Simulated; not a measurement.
**InMe2F (C₂H₆FIn): Born-Oppenheimer dynamics**

Aim: follow InMe2F (C₂H₆FIn) for 15 steps with a Langevin thermostat (700 K) and see how far bonds stretch and how energy moves between motion and potential.

Computed with an electronic-structure code, Gaussian basis. Level: r2SCAN/def2-SVP with D3(BJ) dispersion.

3 further runs of the same task are left out: 1 that didn't finish, 2 set aside as unsound or not needed.

## Step 1: The relaxed structure

The structure was relaxed beforehand with B3LYP-D4/def2-SVP. In takes the def2 core potential; no spin-orbit term is included.

10 atoms, charge 0, spin multiplicity 1.

Atoms are counted from 1 here; the program's logs count them from 0.

Bond lengths: In1–C2 2.166 Å, In1–C6 2.166 Å, In1–F10 1.993 Å, C2–H3 1.100 Å, C2–H4 1.100 Å, C2–H5 1.098 Å, C6–H7 1.100 Å, C6–H8 1.100 Å, C6–H9 1.098 Å. Angles: C2–In1–C6 141.5°, C2–In1–F10 109.3°, C6–In1–F10 109.3°, In1–C2–H3 109.8°, In1–C2–H4 110.3°, In1–C2–H5 108.6°, H3–C2–H4 108.7°, H3–C2–H5 109.6°, H4–C2–H5 109.8°, In1–C6–H7 109.8°, In1–C6–H8 110.3°, In1–C6–H9 108.6°, H7–C6–H8 108.7°, H7–C6–H9 109.6°, H8–C6–H9 109.8°.

As a file:

```xyz
10

In   -0.2238   -0.3837    0.0016
C     1.9026   -0.7968   -0.0035
H     2.3566   -0.4251    0.9272
H     2.3857   -0.2971   -0.8560
H     2.0480   -1.8831   -0.0769
C    -1.6303    1.2637    0.0024
H    -1.5379    1.8320   -0.9351
H    -1.4266    1.9391    0.8462
H    -2.6468    0.8561    0.0880
F    -1.2276   -2.1052    0.0060
```

## Step 2: The run

Contents of in.yaml:

```yaml
crystal:
  periodic: [false, false, false]
  atoms:
    - {symbol: In, position_ang: [-0.223763, -0.383664, 0.001628]}
    - {symbol: C, position_ang: [1.902632, -0.796770, -0.003479]}
    - {symbol: H, position_ang: [2.356596, -0.425081, 0.927178]}
    - {symbol: H, position_ang: [2.385690, -0.297113, -0.855972]}
    - {symbol: H, position_ang: [2.047993, -1.883084, -0.076875]}
    - {symbol: C, position_ang: [-1.630300, 1.263654, 0.002397]}
    - {symbol: H, position_ang: [-1.537903, 1.832033, -0.935057]}
    - {symbol: H, position_ang: [-1.426563, 1.939061, 0.846191]}
    - {symbol: H, position_ang: [-2.646758, 0.856136, 0.087955]}
    - {symbol: F, position_ang: [-1.227614, -2.105182, 0.006043]}
basis:
  gaussian: {orbitals: def2-SVP}
hamiltonian: {xc: {name: r2SCAN}, dispersion: d3bj}
md: {timestep: 0.5 fs, n_steps: 15, ensemble: nvt_langevin, temperature: 700, initial_velocities: maxwell_boltzmann, friction: 0.01, seed: 386}
scf: {omitted_lower_state_checks: [starts]}
```

Launch:

```console
$ dft run in.yaml --threads 4 --pin off --events-out ev --progress --plain --max-ram 3916MiB
```

Standard output:

```text
Warning: the engine holds no damping parameters fitted to this dispersion correction and functional, so the run takes those fitted to r2scan beside the three-body term, which d3bj leaves out (hamiltonian.dispersion, under Limitations)
Functional definition: r2SCAN
  name "r2SCAN"
  cite "Furness, Kaplan, Ning, Perdew & Sun, J. Phys. Chem. Lett. 11, 8208 (2020) doi:10.1021/acs.jpclett.0c02405"
  cite "Furness, Kaplan, Ning, Perdew & Sun, J. Phys. Chem. Lett. 11, 9248 (2020) doi:10.1021/acs.jpclett.0c03077"
  parent r2scan
  parameter k0 = 0.174
  parameter k1 = 0.065
  parameter a1 = 4.9479
  exchange = r2scan_x(k0 = k0, k1 = k1, a1 = a1)
  correlation = r2scan_c
these checks for a lower state are left out or cut short: starts
1128 factors; their error is unknown
mean field evaluation 1: about -10044.5062 eV, gradient 7.8e1 eV
mean field evaluation 2: about -10011.0966 eV, gradient 1.5e2 eV
mean field evaluation 4: about -10058.7322 eV, gradient 5.2e0 eV
mean field evaluation 8: about -10058.7550 eV, gradient 1.7e-1 eV
mean field evaluation 16: about -10058.7551 eV, gradient 9.2e-6 eV
mean field -10058.75505870 eV, -369.6524303380 hartree, gradient 9.2e-6 eV, S^2 0.000000; 0 other end points of the search recorded, 0 dependent functions left out
the calculation of the forces begins
reference -10058.75507456 eV, -369.6524309209 hartree; 24, 24 occupied and 74, 74 virtual orbitals, 1128 factors
md step     0: t =     0.00 fs  T =   630.0 K  F+E_penalty+E_count = -10058.79740459 eV  E_kin = 0.814338 eV  (26 SCF iters)
these checks for a lower state are left out or cut short: starts, cluster_reference, orbital_swaps, neighbouring_geometries, increment
1128 factors; their error is unknown
mean field -10058.74187553 eV, -369.6519458655 hartree, gradient 1.5e-5 eV, S^2 0.000000; 0 other end points of the search recorded, 0 dependent functions left out
the calculation of the forces begins
reference -10058.74189140 eV, -369.6519464488 hartree; 24, 24 occupied and 74, 74 virtual orbitals, 1128 factors
md step     1: t =     0.50 fs  T =   619.0 K  F+E_penalty+E_count = -10058.78419650 eV  E_kin = 0.800089 eV  (31 SCF iters)
these checks for a lower state are left out or cut short: starts, cluster_reference, orbital_swaps, neighbouring_geometries, increment
1128 factors; their error is unknown
mean field -10058.70788597 eV, -369.6506967723 hartree, gradient 1.4e-5 eV, S^2 0.000000; 0 other end points of the search recorded, 0 dependent functions left out
the calculation of the forces begins
reference -10058.70790185 eV, -369.6506973560 hartree; 24, 24 occupied and 74, 74 virtual orbitals, 1128 factors
md step     2: t =     1.00 fs  T =   595.6 K  F+E_penalty+E_count = -10058.75018544 eV  E_kin = 0.769927 eV  (31 SCF iters)
these checks for a lower state are left out or cut short: starts, cluster_reference, orbital_swaps, neighbouring_geometries, increment
1128 factors; their error is unknown
mean field evaluation 32: about -10058.6962 eV, gradient 1.9e-3 eV
mean field -10058.66522679 eV, -369.6491290764 hartree, gradient 1.3e-5 eV, S^2 0.000000; 0 other end points of the search recorded, 0 dependent functions left out
the calculation of the forces begins
reference -10058.66524268 eV, -369.6491296603 hartree; 24, 24 occupied and 74, 74 virtual orbitals, 1128 factors
md step     3: t =     1.50 fs  T =   546.9 K  F+E_penalty+E_count = -10058.70750835 eV  E_kin = 0.706965 eV  (31 SCF iters)
these checks for a lower state are left out or cut short: starts, cluster_reference, orbital_swaps, neighbouring_geometries, increment
1128 factors; their error is unknown
mean field -10058.62803856 eV, -369.6477624341 hartree, gradient 1.3e-5 eV, S^2 0.000000; 0 other end points of the search recorded, 0 dependent functions left out
the calculation of the forces begins
reference -10058.62805446 eV, -369.6477630183 hartree; 24, 24 occupied and 74, 74 virtual orbitals, 1128 factors
md step     4: t =     2.00 fs  T =   536.8 K  F+E_penalty+E_count = -10058.67030378 eV  E_kin = 0.693815 eV  (31 SCF iters)
these checks for a lower state are left out or cut short: starts, cluster_reference, orbital_swaps, neighbouring_geometries, increment
1128 factors; their error is unknown
mean field -10058.60432612 eV, -369.6468910178 hartree, gradient 1.3e-5 eV, S^2 0.000000; 0 other end points of the search recorded, 0 dependent functions left out
the calculation of the forces begins
reference -10058.60434201 eV, -369.6468916021 hartree; 24, 24 occupied and 74, 74 virtual orbitals, 1128 factors
md step     5: t =     2.50 fs  T =   542.2 K  F+E_penalty+E_count = -10058.64657426 eV  E_kin = 0.700817 eV  (31 SCF iters)
these checks for a lower state are left out or cut short: starts, cluster_reference, orbital_swaps, neighbouring_geometries, increment
1128 factors; their error is unknown
mean field -10058.59488341 eV, -369.6465440049 hartree, gradient 1.3e-5 eV, S^2 0.000000; 0 other end points of the search recorded, 0 dependent functions left out
the calculation of the forces begins
reference -10058.59489931 eV, -369.6465445892 hartree; 24, 24 occupied and 74, 74 virtual orbitals, 1128 factors
md step     6: t =     3.00 fs  T =   520.5 K  F+E_penalty+E_count = -10058.63711412 eV  E_kin = 0.672861 eV  (31 SCF iters)
these checks for a lower state are left out or cut short: starts, cluster_reference, orbital_swaps, neighbouring_geometries, increment
1128 factors; their error is unknown
mean field evaluation 64: about -10058.5993 eV, gradient 1.4e-5 eV
mean field -10058.59934154 eV, -369.6467078382 hartree, gradient 1.4e-5 eV, S^2 0.000000; 0 other end points of the search recorded, 0 dependent functions left out
the calculation of the forces begins
reference -10058.59935744 eV, -369.6467084224 hartree; 24, 24 occupied and 74, 74 virtual orbitals, 1128 factors
md step     7: t =     3.50 fs  T =   569.1 K  F+E_penalty+E_count = -10058.64155255 eV  E_kin = 0.735591 eV  (31 SCF iters)
these checks for a lower state are left out or cut short: starts, cluster_reference, orbital_swaps, neighbouring_geometries, increment
1128 factors; their error is unknown
mean field -10058.61473173 eV, -369.6472734172 hartree, gradient 1.5e-5 eV, S^2 0.000000; 0 other end points of the search recorded, 0 dependent functions left out
the calculation of the forces begins
reference -10058.61474762 eV, -369.6472740012 hartree; 24, 24 occupied and 74, 74 virtual orbitals, 1128 factors
md step     8: t =     4.00 fs  T =   585.4 K  F+E_penalty+E_count = -10058.65692242 eV  E_kin = 0.756727 eV  (31 SCF iters)
these checks for a lower state are left out or cut short: starts, cluster_reference, orbital_swaps, neighbouring_geometries, increment
1128 factors; their error is unknown
mean field -10058.62811110 eV, -369.6477651001 hartree, gradient 1.6e-5 eV, S^2 0.000000; 0 other end points of the search recorded, 0 dependent functions left out
the calculation of the forces begins
reference -10058.62812699 eV, -369.6477656838 hartree; 24, 24 occupied and 74, 74 virtual orbitals, 1128 factors
md step     9: t =     4.50 fs  T =   644.8 K  F+E_penalty+E_count = -10058.67028370 eV  E_kin = 0.833468 eV  (31 SCF iters)
these checks for a lower state are left out or cut short: starts, cluster_reference, orbital_swaps, neighbouring_geometries, increment
1128 factors; their error is unknown
mean field -10058.62895293 eV, -369.6477960366 hartree, gradient 1.7e-5 eV, S^2 0.000000; 0 other end points of the search recorded, 0 dependent functions left out
the calculation of the forces begins
reference -10058.62896881 eV, -369.6477966200 hartree; 24, 24 occupied and 74, 74 virtual orbitals, 1128 factors
md step    10: t =     5.00 fs  T =   625.9 K  F+E_penalty+E_count = -10058.67111026 eV  E_kin = 0.809075 eV  (31 SCF iters)
these checks for a lower state are left out or cut short: starts, cluster_reference, orbital_swaps, neighbouring_geometries, increment
1128 factors; their error is unknown
mean field -10058.61570833 eV, -369.6473093067 hartree, gradient 1.8e-5 eV, S^2 0.000000; 0 other end points of the search recorded, 0 dependent functions left out
the calculation of the forces begins
reference -10058.61572420 eV, -369.6473098897 hartree; 24, 24 occupied and 74, 74 virtual orbitals, 1128 factors
md step    11: t =     5.50 fs  T =   630.0 K  F+E_penalty+E_count = -10058.65785067 eV  E_kin = 0.814391 eV  (31 SCF iters)
these checks for a lower state are left out or cut short: starts, cluster_reference, orbital_swaps, neighbouring_geometries, increment
1128 factors; their error is unknown
mean field evaluation 96: about -10058.5884 eV, gradient 1.7e-1 eV
mean field -10058.58845832 eV, -369.6463078873 hartree, gradient 1.9e-5 eV, S^2 0.000000; 0 other end points of the search recorded, 0 dependent functions left out
the calculation of the forces begins
reference -10058.58847418 eV, -369.6463084699 hartree; 24, 24 occupied and 74, 74 virtual orbitals, 1128 factors
md step    12: t =     6.00 fs  T =   598.5 K  F+E_penalty+E_count = -10058.63058718 eV  E_kin = 0.773649 eV  (31 SCF iters)
these checks for a lower state are left out or cut short: starts, cluster_reference, orbital_swaps, neighbouring_geometries, increment
1128 factors; their error is unknown
mean field -10058.54752173 eV, -369.6448034951 hartree, gradient 2.0e-5 eV, S^2 0.000000; 0 other end points of the search recorded, 0 dependent functions left out
the calculation of the forces begins
reference -10058.54753757 eV, -369.6448040773 hartree; 24, 24 occupied and 74, 74 virtual orbitals, 1128 factors
md step    13: t =     6.50 fs  T =   563.1 K  F+E_penalty+E_count = -10058.58964024 eV  E_kin = 0.727846 eV  (31 SCF iters)
these checks for a lower state are left out or cut short: starts, cluster_reference, orbital_swaps, neighbouring_geometries, increment
1128 factors; their error is unknown
mean field -10058.50077916 eV, -369.6430857373 hartree, gradient 2.2e-5 eV, S^2 0.000000; 0 other end points of the search recorded, 0 dependent functions left out
the calculation of the forces begins
reference -10058.50079499 eV, -369.6430863191 hartree; 24, 24 occupied and 74, 74 virtual orbitals, 1128 factors
md step    14: t =     7.00 fs  T =   516.2 K  F+E_penalty+E_count = -10058.54288684 eV  E_kin = 0.667293 eV  (31 SCF iters)
these checks for a lower state are left out or cut short: starts, cluster_reference, orbital_swaps, neighbouring_geometries, increment
1128 factors; their error is unknown
mean field -10058.46373571 eV, -369.6417244158 hartree, gradient 2.3e-5 eV, S^2 0.000000; 0 other end points of the search recorded, 0 dependent functions left out
the calculation of the forces begins
reference -10058.46375153 eV, -369.6417249972 hartree; 24, 24 occupied and 74, 74 virtual orbitals, 1128 factors
these checks for a lower state are left out or cut short: starts
1128 factors; their error is unknown
mean field -10058.46373571 eV, -369.6417244158 hartree, gradient 2.3e-5 eV, S^2 0.000000; 0 other end points of the search recorded, 0 dependent functions left out
the calculation of the forces begins
reference -10058.46375153 eV, -369.6417249972 hartree; 24, 24 occupied and 74, 74 virtual orbitals, 1128 factors
md step    15: t =     7.50 fs  T =   483.2 K  F+E_penalty+E_count = -10058.50582979 eV  E_kin = 0.624542 eV  (13 SCF iters)
Total energy: -10058.50584561 eV, -369.6432719261 hartree
Atom 0 at    -0.227219    -0.376250     0.002253 Å, force    -0.191482     0.894583     0.224648 eV/Å
Atom 1 at     1.859691    -0.933533     0.005899 Å, force    -0.356559     1.187965    -0.861138 eV/Å
Atom 2 at     2.343316    -0.485421     0.867053 Å, force     0.426790     0.266844     0.222615 eV/Å
Atom 3 at     2.252425    -0.539045    -0.950537 Å, force     0.226458     0.204782     0.345014 eV/Å
Atom 4 at     2.027131    -1.987071    -0.025885 Å, force    -0.204047    -1.211222     0.209231 eV/Å
Atom 5 at    -1.650910     1.348467    -0.004433 Å, force    -1.564854    -2.439581    -1.902907 eV/Å
Atom 6 at    -1.523085     1.845679    -0.981674 Å, force     0.104992     0.196354     0.262573 eV/Å
Atom 7 at    -1.504299     1.985461     0.806353 Å, force     0.644272     1.548463     1.625674 eV/Å
Atom 8 at    -2.753648     1.017974     0.043473 Å, force     1.527015     0.047229    -0.087082 eV/Å
Atom 9 at    -1.124111    -2.105233    -0.003988 Å, force    -0.612586    -0.695417    -0.038627 eV/Å
Dipole moment:     0.320974     0.639212    -0.022301 e Å
Checks for a lower state left out: starts
```

Wall time 35 s (4 threads of Intel Xeon at 2.50GHz, shared host).

## Step 3: Frames and traces

Step by step, with energies from the first frame:

| time (fs) | T (K) | potential (meV) | C6–H8 (Å) |
| --- | --- | --- | --- |
| 0.0 | 630 | 0.0 | 1.100 |
| 0.5 | 619 | 13.2 | 1.120 |
| 1.0 | 596 | 47.2 | 1.138 |
| 1.5 | 547 | 89.9 | 1.152 |
| 2.0 | 537 | 127.1 | 1.161 |
| 2.5 | 542 | 150.8 | 1.165 |
| 3.0 | 521 | 160.3 | 1.164 |
| 3.5 | 569 | 155.9 | 1.158 |
| 4.0 | 585 | 140.5 | 1.148 |
| 4.5 | 645 | 127.1 | 1.135 |
| 5.0 | 626 | 126.3 | 1.120 |
| 5.5 | 630 | 139.6 | 1.102 |
| 6.0 | 599 | 166.8 | 1.083 |
| 6.5 | 563 | 207.8 | 1.065 |
| 7.0 | 516 | 254.5 | 1.051 |
| 7.5 | 483 | 291.6 | 1.041 |

Positions (Å) and forces (eV/Å) at 7.5 fs:

```xyz
10

In   -0.227   -0.376    0.002   -0.191    0.895    0.225
C     1.860   -0.934    0.006   -0.357    1.188   -0.861
H     2.343   -0.485    0.867    0.427    0.267    0.223
H     2.252   -0.539   -0.951    0.226    0.205    0.345
H     2.027   -1.987   -0.026   -0.204   -1.211    0.209
C    -1.651    1.348   -0.004   -1.565   -2.440   -1.903
H    -1.523    1.846   -0.982    0.105    0.196    0.263
H    -1.504    1.985    0.806    0.644    1.548    1.626
H    -2.754    1.018    0.043    1.527    0.047   -0.087
F    -1.124   -2.105   -0.004   -0.613   -0.695   -0.039
```

## Step 4: What came out

```
                         quantity                          value
                           length             15 steps of 0.5 fs
temperature, first and last frame                     630, 483 K
         temperature, second half  mean 581 K, from 483 to 645 K
           swing of the potential                        292 meV
                   range of C6–H8               1.041 to 1.165 Å
```

The temperature starts at 630 K and ranges from 483 to 645 K; in so small a system it swings widely. C6–H8 swings most, by 0.12 Å; no bond breaks. A run of 8 fs gives no averages.
